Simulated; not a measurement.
TiNbC2: the effect of exact exchange

The system is TiNbC2.

```
CELL_PARAMETERS angstrom
1.56522 0.90368 5.09669
-1.56522 0.90368 5.09669
0.00000 -1.80736 5.09669
ATOMIC_POSITIONS crystal
Nb 0.00000 0.00000 0.00000
Ti 0.50000 0.50000 0.50000
C 0.24757 0.24757 0.24757
C 0.75243 0.75243 0.75243
```

The cell comes from a database or a generator and needn't be the stable form of this composition.

Alike in all runs:

```yaml
Program: an electronic-structure code
Task: single point
Functional: HSE06 form with a typed share of exact exchange
Potentials_or_basis: built-in PAW
Cutoff: "420 eV (not typed: the program's choice for these potentials)"
k_mesh: 5 × 5 × 5
Occupations: fermi-dirac, width 0.05 eV
Spin: no spin polarisation
```

```csv
exact exchange,pressure (GPa)
0.05,-3.1
0.1,?
0.15,-5.6
0.2,-6.9
0.25,-8.1
0.3,-9.2
0.4,-11.5
0.5,-13.6
```

What does the run with exact exchange 0.1 give?

Pressure -4.4 GPa.

Worked out: A parabola through the other rows of the pressure, of slope -25.5 GPa per unit of exact exchange there, gives -4.4 GPa, against the run's -4.4.

Caveats: all runs use coarse meshes; the PAW data sets come from PBE, with cores solved anew for the run's functional, which leaves a small shift of forces and pressure; the thresholds are loose for stress.

Timing: 8 timed runs behind this (inputs of 4 atoms) took 33 to 60 s of wall time each (median 43 s), on 2 threads of Intel Xeon at 2.7 GHz. Launch command: `dft run input.yaml --threads 2 --pin off --max-ram 5632MiB --backend cpu --events-out ev --progress --plain --runs-dir out`. The hosts were shared with other jobs. The program was a development build.
